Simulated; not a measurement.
**CH3FSTe: one molecule under many settings**

Aim: run CH3FSTe under a spread of inputs, and see what each costs and gives.

The runs use an electronic-structure code, Gaussian basis; the settings change from run to run.

## Step 1: The geometry

The structure was relaxed beforehand with PBE0-D4 in a triple-zeta def2 set. Te takes a core potential in def2 sets; no spin-orbit term is included.

SMILES `FC(S)[TeH]`, 7 atoms, charge 0, spin multiplicity 1.

Atoms are counted from 1 here; the program's logs count them from 0.

Bond lengths: F1–C2 1.374 Å, C2–S3 1.780 Å, C2–Te4 2.173 Å, C2–H5 1.089 Å, S3–H6 1.349 Å, Te4–H7 1.657 Å. Angles: F1–C2–S3 112.6°, F1–C2–Te4 106.0°, F1–C2–H5 107.8°, S3–C2–Te4 109.3°, S3–C2–H5 111.7°, Te4–C2–H5 109.3°, C2–S3–H6 96.6°, C2–Te4–H7 92.3°.

## Step 2: PBE0/ANO-RCC-VTZP

in.yaml

```yaml
crystal:
  periodic: [false, false, false]
  atoms:
    - {symbol: F, position_ang: [1.177601, -1.368837, -0.085926]}
    - {symbol: C, position_ang: [0.176312, -0.432319, 0.005808]}
    - {symbol: S, position_ang: [0.627226, 0.954134, 1.027146]}
    - {symbol: Te, position_ang: [-0.183900, 0.258037, -2.022525]}
    - {symbol: H, position_ang: [-0.715420, -0.933109, 0.378922]}
    - {symbol: H, position_ang: [0.494446, 0.323454, 2.212106]}
    - {symbol: H, position_ang: [-1.514967, 1.130639, -1.561134]}
basis:
  gaussian: {orbitals: ANO-RCC-VTZP}
hamiltonian: {xc: {name: PBE0}}
output: {forces: true}
```

On the command line:

```
> dft run in.yaml --threads 2 --pin off --events-out ev --progress --plain --max-ram 4352MiB
```

What it wrote, shortened:

```text
Functional definition: PBE0
  name "PBE0"
  cite "Adamo & Barone, J. Chem. Phys. 110, 6158 (1999) doi:10.1063/1.478522"
  cite "Perdew, Burke & Ernzerhof, Phys. Rev. Lett. 77, 3865 (1996) doi:10.1103/PhysRevLett.77.3865"
  parent pbe
[...]
1750 factors; their error is unknown
[...]
mean field -199522.71524445 eV, -7332.3245438797 hartree, gradient 5.9e-5 eV, S^2 0.000000; 0 other end points of the search recorded, 0 dependent functions left out
[...]
reference -199522.71529165 eV, -7332.3245456144 hartree; 43, 43 occupied and 161, 161 virtual orbitals, 1750 factors
Total energy: -199522.71529165 eV, -7332.3245456144 hartree
Relativity: scalar
Atom 0 at     1.177601    -1.368837    -0.085926 Å, force     0.003208    -0.001422     0.011711 eV/Å
Atom 1 at     0.176312    -0.432319     0.005808 Å, force    -0.054452    -0.062409    -0.014910 eV/Å
Atom 2 at     0.627226     0.954134     1.027146 Å, force     0.022305     0.036428     0.043898 eV/Å
Atom 3 at    -0.183900     0.258037    -2.022525 Å, force    -0.003955     0.005032    -0.035927 eV/Å
Atom 4 at    -0.715420    -0.933109     0.378922 Å, force     0.041100     0.016915    -0.008714 eV/Å
Atom 5 at     0.494446     0.323454     2.212106 Å, force    -0.002316     0.002374     0.002189 eV/Å
Atom 6 at    -1.514967     1.130639    -1.561134 Å, force    -0.005890     0.003081     0.001752 eV/Å
Dipole moment:    -0.310004     0.001890     0.136412 e Å
```

Wall time 18 s (2 threads of Arm Neoverse V1, shared host); peak memory 0.87 GiB.

Largest force 0.084 eV/Å, dipole 1.63 D.

## Step 3: r2SCAN0/def2-TZVPD

This run has a point charge of 2.00 e beside it, relativity set to none.

Edit in.yaml of step 2 so:

```diff
@@ -11,4 +11,4 @@
 basis:
-  gaussian: {orbitals: ANO-RCC-VTZP}
-hamiltonian: {xc: {name: PBE0}}
+  gaussian: {orbitals: def2-TZVPD, point_charges: [{charge: 2.00, position_ang: [4.993, 0.229, -0.916]}]}
+hamiltonian: {xc: {name: r2SCAN0}, pseudopotentials: {relativity: none}}
 output: {forces: true}
```

Launched as before.

What it wrote, shortened:

```text
Functional definition: r2SCAN0
  name "r2SCAN0"
  cite "Bursch, Neugebauer, Ehlert & Grimme, J. Chem. Phys. 156, 134105 (2022) doi:10.1063/5.0086040"
  cite "Furness, Kaplan, Ning, Perdew & Sun, J. Phys. Chem. Lett. 11, 8208 (2020) doi:10.1021/acs.jpclett.0c02405"
  cite "Furness, Kaplan, Ning, Perdew & Sun, J. Phys. Chem. Lett. 11, 9248 (2020) doi:10.1021/acs.jpclett.0c03077"
  parent r2scan
[...]
1316 factors; their error is unknown
[...]
mean field -21932.72076954 eV, -806.0126217484 hartree, gradient 4.3e-5 eV, S^2 0.000000; 0 other end points of the search recorded, 0 dependent functions left out
[...]
reference -21932.72079572 eV, -806.0126227105 hartree; 29, 29 occupied and 180, 180 virtual orbitals, 1316 factors
Total energy: -21932.72079572 eV, -806.0126227105 hartree
Atom 0 at     1.177601    -1.368837    -0.085926 Å, force     0.532064    -0.044825    -0.037752 eV/Å
Atom 1 at     0.176312    -0.432319     0.005808 Å, force    -0.468572     0.249117    -0.141403 eV/Å
Atom 2 at     0.627226     0.954134     1.027146 Å, force     0.302226    -0.300268    -0.033882 eV/Å
Atom 3 at    -0.183900     0.258037    -2.022525 Å, force    -0.040506    -0.096697     0.128183 eV/Å
Atom 4 at    -0.715420    -0.933109     0.378922 Å, force     0.149491     0.049833     0.009676 eV/Å
Atom 5 at     0.494446     0.323454     2.212106 Å, force     0.018295     0.103798    -0.037433 eV/Å
Atom 6 at    -1.514967     1.130639    -1.561134 Å, force     0.247058     0.046516    -0.047727 eV/Å
Dipole moment:    -1.232549     0.015104     0.158427 e Å
```

It took 12 s on 2 threads of Arm Neoverse V1, shared host; peak memory 0.6 GiB.

Largest force 0.549 eV/Å, dipole 5.97 D.

## Step 4: B97M-V/def2-TZVPD

Options: coordinates scaled by 0.92.

in.yaml

```yaml
crystal:
  periodic: [false, false, false]
  atoms:
    - {symbol: F, position_ang: [1.083393, -1.259330, -0.079052]}
    - {symbol: C, position_ang: [0.162207, -0.397733, 0.005343]}
    - {symbol: S, position_ang: [0.577048, 0.877803, 0.944975]}
    - {symbol: Te, position_ang: [-0.169188, 0.237394, -1.860723]}
    - {symbol: H, position_ang: [-0.658186, -0.858460, 0.348609]}
    - {symbol: H, position_ang: [0.454890, 0.297578, 2.035138]}
    - {symbol: H, position_ang: [-1.393769, 1.040188, -1.436243]}
basis:
  gaussian: {orbitals: def2-TZVPD}
hamiltonian: {xc: {name: B97M-V}}
output: {forces: true}
```

Launched as before.

What it wrote, shortened:

```text
Functional definition: B97M-V
  name "B97M-V"
  cite "Mardirossian & Head-Gordon, J. Chem. Phys. 142, 074111 (2015) doi:10.1063/1.4907719"
  cite "Becke, J. Chem. Phys. 107, 8554 (1997) doi:10.1063/1.475007"
  cite "Vydrov & Van Voorhis, J. Chem. Phys. 133, 244103 (2010) doi:10.1063/1.3521275"
  # Of w^i u^j: cxij and so on, Table III.
[...]
  gx(w, u) = cx00 + cx01*u + cx02*u^2 + (cx10 + cx11*u)*w
  gss(w, u) = css00 + css02*u^2 + css10*w + (css32*w^3 + css42*w^4)*u^2
  gos(w, u) = cos00 + cos01*u + cos03*u^3 + cos10*w + cos32*w^3*u^2
[...]
      + integral(e_c_pw_mod_opposite_spin*gos(b97_w_opposite, b97_u_opposite)) + vv10(b, c)
1266 factors; their error is unknown
[...]
mean field -21927.28542231 eV, -805.8128764222 hartree, gradient 1.2e-5 eV, S^2 0.000000; 0 other end points of the search recorded, 0 dependent functions left out
[...]
reference -21927.28551319 eV, -805.8128797617 hartree; 29, 29 occupied and 180, 180 virtual orbitals, 1266 factors
Total energy: -21927.28551319 eV, -805.8128797617 hartree
Atom 0 at     1.083393    -1.259330    -0.079052 Å, force     4.839846    -4.767895    -0.446687 eV/Å
Atom 1 at     0.162207    -0.397733     0.005343 Å, force    -1.739396     1.204630    -0.341713 eV/Å
Atom 2 at     0.577048     0.877803     0.944975 Å, force     1.384341     5.480439    -0.050913 eV/Å
Atom 3 at    -0.169188     0.237394    -1.860723 Å, force     1.567126    -0.415349    -4.525047 eV/Å
Atom 4 at    -0.658186    -0.858460     0.348609 Å, force    -3.248776    -1.614556     1.314645 eV/Å
Atom 5 at     0.454890     0.297578     2.035138 Å, force    -0.306779    -1.559606     3.322188 eV/Å
Atom 6 at    -1.393769     1.040188    -1.436243 Å, force    -2.496364     1.672336     0.727528 eV/Å
Dipole moment:    -0.254115    -0.073163     0.169775 e Å
```

Run time: 17 s. Hardware: 2 threads of Arm Neoverse V1, shared host.

Largest force 6.809 eV/Å, dipole 1.51 D.

## Step 5: r2SCAN/def2-TZVP

This run has charge +1, multiplicity 2, coordinates scaled by 1.12, D3(BJ) dispersion.

in.yaml

```yaml
crystal:
  periodic: [false, false, false]
  atoms:
    - {symbol: F, position_ang: [1.318914, -1.533097, -0.096237]}
    - {symbol: C, position_ang: [0.197470, -0.484197, 0.006505]}
    - {symbol: S, position_ang: [0.702493, 1.068630, 1.150404]}
    - {symbol: Te, position_ang: [-0.205968, 0.289002, -2.265228]}
    - {symbol: H, position_ang: [-0.801270, -1.045082, 0.424393]}
    - {symbol: H, position_ang: [0.553780, 0.362269, 2.477559]}
    - {symbol: H, position_ang: [-1.696763, 1.266316, -1.748470]}
basis:
  gaussian: {orbitals: def2-TZVP}
total_charge: 1
magnetization: {spin_polarized: true, initial_magnetization: 1}
hamiltonian: {xc: {name: r2SCAN}, dispersion: d3bj}
```

Launched as before.

What it wrote, shortened:

```text
Warning: the engine holds no damping parameters fitted to this dispersion correction and functional, so the run takes those fitted to r2scan beside the three-body term, which d3bj leaves out (hamiltonian.dispersion, under Limitations)
Functional definition: r2SCAN
  name "r2SCAN"
  cite "Furness, Kaplan, Ning, Perdew & Sun, J. Phys. Chem. Lett. 11, 8208 (2020) doi:10.1021/acs.jpclett.0c02405"
  cite "Furness, Kaplan, Ning, Perdew & Sun, J. Phys. Chem. Lett. 11, 9248 (2020) doi:10.1021/acs.jpclett.0c03077"
  parent r2scan
[...]
1115 factors; their error is unknown
[...]
mean field -21922.75009492 eV, -805.6462062145 hartree, gradient 1.9e-5 eV, S^2 0.759425; 3 other end points of the search recorded, 0 dependent functions left out
reference -21922.75010966 eV, -805.6462067561 hartree; 29, 28 occupied and 138, 139 virtual orbitals, 1115 factors
Total energy: -21922.79589353 eV, -805.6478892823 hartree
```

Run time: 16 s. Hardware: 2 threads of Arm Neoverse V1, shared host.

⟨S²⟩ 0.759.

## Step 6: HF/def2-mTZVPP

Set apart from the defaults: atoms shaken by 0.03 Å, relativity set to none, high accuracy.

in.yaml

```yaml
crystal:
  periodic: [false, false, false]
  atoms:
    - {symbol: F, position_ang: [1.179000, -1.354714, -0.089180]}
    - {symbol: C, position_ang: [0.174368, -0.474211, -0.000280]}
    - {symbol: S, position_ang: [0.578173, 0.944511, 1.028110]}
    - {symbol: Te, position_ang: [-0.195102, 0.274021, -2.023432]}
    - {symbol: H, position_ang: [-0.738302, -0.923747, 0.396103]}
    - {symbol: H, position_ang: [0.534600, 0.282954, 2.229798]}
    - {symbol: H, position_ang: [-1.521795, 1.123014, -1.547466]}
basis:
  gaussian: {orbitals: def2-mTZVPP}
hamiltonian: {xc: {name: HF}, pseudopotentials: {relativity: none}}
accuracy: high
output: {forces: true}
```

The command is unchanged.

What it wrote, shortened:

```text
Functional definition: HF
  name "HF"
  cite "Fock, Z. Phys. 61, 126 (1930) doi:10.1007/BF01340294"
  parent pbe
[...]
2570 factors; integrals over basis functions are off by at most 3.9e-9 eV
[...]
mean field -21867.12418910 eV, -803.6019918804 hartree, gradient 2.3e-8 eV, S^2 0.000000; 0 other end points of the search recorded, 0 dependent functions left out
[...]
reference -21867.12418910 eV, -803.6019918804 hartree; 29, 29 occupied and 92, 92 virtual orbitals, 2570 factors
Total energy: -21867.12418910 eV, -803.6019918804 hartree
Atom 0 at     1.179000    -1.354714    -0.089180 Å, force     0.102859    -0.431709     0.135196 eV/Å
Atom 1 at     0.174368    -0.474211    -0.000280 Å, force    -0.968605     0.846733    -0.159565 eV/Å
Atom 2 at     0.578173     0.944511     1.028110 Å, force     0.209819    -0.489167     1.155272 eV/Å
Atom 3 at    -0.195102     0.274021    -2.023432 Å, force    -0.092649    -0.191713     0.046809 eV/Å
Atom 4 at    -0.738302    -0.923747     0.396103 Å, force     0.692122    -0.248928    -0.347252 eV/Å
Atom 5 at     0.534600     0.282954     2.229798 Å, force     0.031776     0.533214    -0.782657 eV/Å
Atom 6 at    -1.521795     1.123014    -1.547466 Å, force     0.024678    -0.018431    -0.047803 eV/Å
Dipole moment:    -0.326290    -0.032694     0.155325 e Å
```

It took 6.5 s on 2 threads of Arm Neoverse V1, shared host; peak memory 0.49 GiB.

Largest force 1.296 eV/Å, dipole 1.74 D.

## Step 7: B97/STO-3G

This run has charge +1, multiplicity 2, restricted open-shell orbitals, coordinates scaled by 0.92, high accuracy.

in.yaml

```yaml
crystal:
  periodic: [false, false, false]
  atoms:
    - {symbol: F, position_ang: [1.083393, -1.259330, -0.079052]}
    - {symbol: C, position_ang: [0.162207, -0.397733, 0.005343]}
    - {symbol: S, position_ang: [0.577048, 0.877803, 0.944975]}
    - {symbol: Te, position_ang: [-0.169188, 0.237394, -1.860723]}
    - {symbol: H, position_ang: [-0.658186, -0.858460, 0.348609]}
    - {symbol: H, position_ang: [0.454890, 0.297578, 2.035138]}
    - {symbol: H, position_ang: [-1.393769, 1.040188, -1.436243]}
basis:
  gaussian: {orbitals: STO-3G}
total_charge: 1
magnetization: {spin_polarized: false, initial_magnetization: 1}
hamiltonian: {xc: {name: B97}}
accuracy: high
output: {forces: true}
```

Same command.

What it wrote, shortened:

```text
Functional definition: B97
  name "B97"
  cite "Becke, J. Chem. Phys. 107, 8554 (1997) doi:10.1063/1.475007"
[...]
      + integral(e_c_pw_opposite_spin*poly(b97_u_opposite, cos0, cos1, cos2))
829 factors; integrals over basis functions are off by at most 3.4e-8 eV
[...]
mean field -192663.91621234 eV, -7080.2683285107 hartree, gradient 1.8e-8 eV, S^2 0.750000; 6 other end points of the search recorded, 0 dependent functions left out
[...]
reference -192663.91621358 eV, -7080.2683285562 hartree; 43, 42 occupied and 6, 7 virtual orbitals, 829 factors
Total energy: -192663.91621358 eV, -7080.2683285562 hartree
Atom 0 at     1.083393    -1.259330    -0.079052 Å, force     7.698296    -7.986514     0.084918 eV/Å
Atom 1 at     0.162207    -0.397733     0.005343 Å, force    -1.622218     1.133383    -2.608262 eV/Å
Atom 2 at     0.577048     0.877803     0.944975 Å, force     2.668637     9.516775     0.972976 eV/Å
Atom 3 at    -0.169188     0.237394    -1.860723 Å, force     1.082985     0.169055    -6.425307 eV/Å
Atom 4 at    -0.658186    -0.858460     0.348609 Å, force    -5.702299    -2.292843     2.102099 eV/Å
Atom 5 at     0.454890     0.297578     2.035138 Å, force    -0.813878    -2.432765     5.005722 eV/Å
Atom 6 at    -1.393769     1.040188    -1.436243 Å, force    -3.311523     1.892909     0.867854 eV/Å
Dipole moment:    -0.369894     0.077383     0.657405 e Å
```

Wall time 30 s (2 threads of Arm Neoverse V1, shared host); peak memory 0.68 GiB.

Largest force 11.093 eV/Å.

## Step 8: BLYP/def2-SVP

Options: charge +1, multiplicity 2, atoms shaken by 0.08 Å, D4 dispersion, the search for lower states set to full.

in.yaml

```yaml
crystal:
  periodic: [false, false, false]
  atoms:
    - {symbol: F, position_ang: [1.268993, -1.413817, -0.142234]}
    - {symbol: C, position_ang: [0.172353, -0.483736, 0.069716]}
    - {symbol: S, position_ang: [0.729553, 0.975179, 0.976589]}
    - {symbol: Te, position_ang: [-0.200094, 0.377154, -1.945806]}
    - {symbol: H, position_ang: [-0.753742, -0.754587, 0.351967]}
    - {symbol: H, position_ang: [0.492722, 0.299056, 2.273511]}
    - {symbol: H, position_ang: [-1.396550, 1.035274, -1.595822]}
basis:
  gaussian: {orbitals: def2-SVP}
total_charge: 1
magnetization: {spin_polarized: true, initial_magnetization: 1}
hamiltonian: {xc: {name: BLYP}, dispersion: d4}
scf: {lower_state_search: full}
output: {forces: true}
```

The command is unchanged.

What it wrote, shortened:

```text
Functional definition: BLYP
  name "BLYP"
  cite "Becke, Phys. Rev. A 38, 3098 (1988) doi:10.1103/PhysRevA.38.3098"
  cite "Lee, Yang & Parr, Phys. Rev. B 37, 785 (1988) doi:10.1103/PhysRevB.37.785"
[...]
1005 factors; their error is unknown
[...]
mean field -21911.87143760 eV, -805.2464229318 hartree, gradient 2.7e-5 eV, S^2 0.751576; 6 other end points of the search recorded, 0 dependent functions left out
[...]
reference -21911.87171901 eV, -805.2464332736 hartree; 29, 28 occupied and 58, 59 virtual orbitals, 1005 factors
Total energy: -21912.23784021 eV, -805.2598879795 hartree
Atom 0 at     1.268993    -1.413817    -0.142234 Å, force    -2.571691     1.038301     0.592771 eV/Å
Atom 1 at     0.172353    -0.483736     0.069716 Å, force     6.168058     1.254217    -2.395110 eV/Å
Atom 2 at     0.729553     0.975179     0.976589 Å, force    -0.001769    -1.167552     2.249564 eV/Å
Atom 3 at    -0.200094     0.377154    -1.945806 Å, force     6.915287    -3.614830    -2.807876 eV/Å
Atom 4 at    -0.753742    -0.754587     0.351967 Å, force    -3.602374    -2.340917     1.635232 eV/Å
Atom 5 at     0.492722     0.299056     2.273511 Å, force     0.134023     1.219391    -1.421035 eV/Å
Atom 6 at    -1.396550     1.035274    -1.595822 Å, force    -7.041535     3.611391     2.146455 eV/Å
Dipole moment:    -0.473614     0.180621     0.354930 e Å
```

Run time: 7 s. Hardware: 2 threads of Arm Neoverse V1, shared host.

Largest force 8.293 eV/Å, ⟨S²⟩ 0.752.

## Step 9: All runs side by side

| level | charge | multiplicity | geometry | functions | energy (eV) | time |
| --- | --- | --- | --- | --- | --- | --- |
| PBE0/ANO-RCC-VTZP | 0 | 1 | relaxed | 204 | -199522.715 | 18 s |
| r2SCAN0/def2-TZVPD | 0 | 1 | relaxed, point charge | 209 | -21932.721 | 12 s |
| B97M-V/def2-TZVPD | 0 | 1 | scaled | 209 | -21927.286 | 17 s |
| r2SCAN/def2-TZVP | 1 | 2 | scaled | 167 | -21922.796 | 16 s |
| HF/def2-mTZVPP | 0 | 1 | shaken | 121 | -21867.124 | 6.5 s |
| B97/STO-3G | 1 | 2 | scaled | 49 | -192663.916 | 30 s |
| BLYP/def2-SVP | 1 | 2 | shaken | 87 | -21912.238 | 7 s |

## Step 10: Results

| quantity | value |
| --- | --- |
| runs | 7 |
| quickest | HF/def2-mTZVPP, 6.5 s |
| slowest | B97/STO-3G, 30 s |

What this shows: The runs differ in state or geometry as well as level, so their energies can't be set against each other. Run time spans a factor of 5, from HF/def2-mTZVPP to B97/STO-3G. The jobs differ in tasks and options as well as level. At the PBE0-D4/def2-TZVP geometry and in the same state, runs without warnings or point charges leave forces up to 0.08 eV/Å (PBE0/ANO-RCC-VTZP), against 6.8 eV/Å where the atoms were moved.
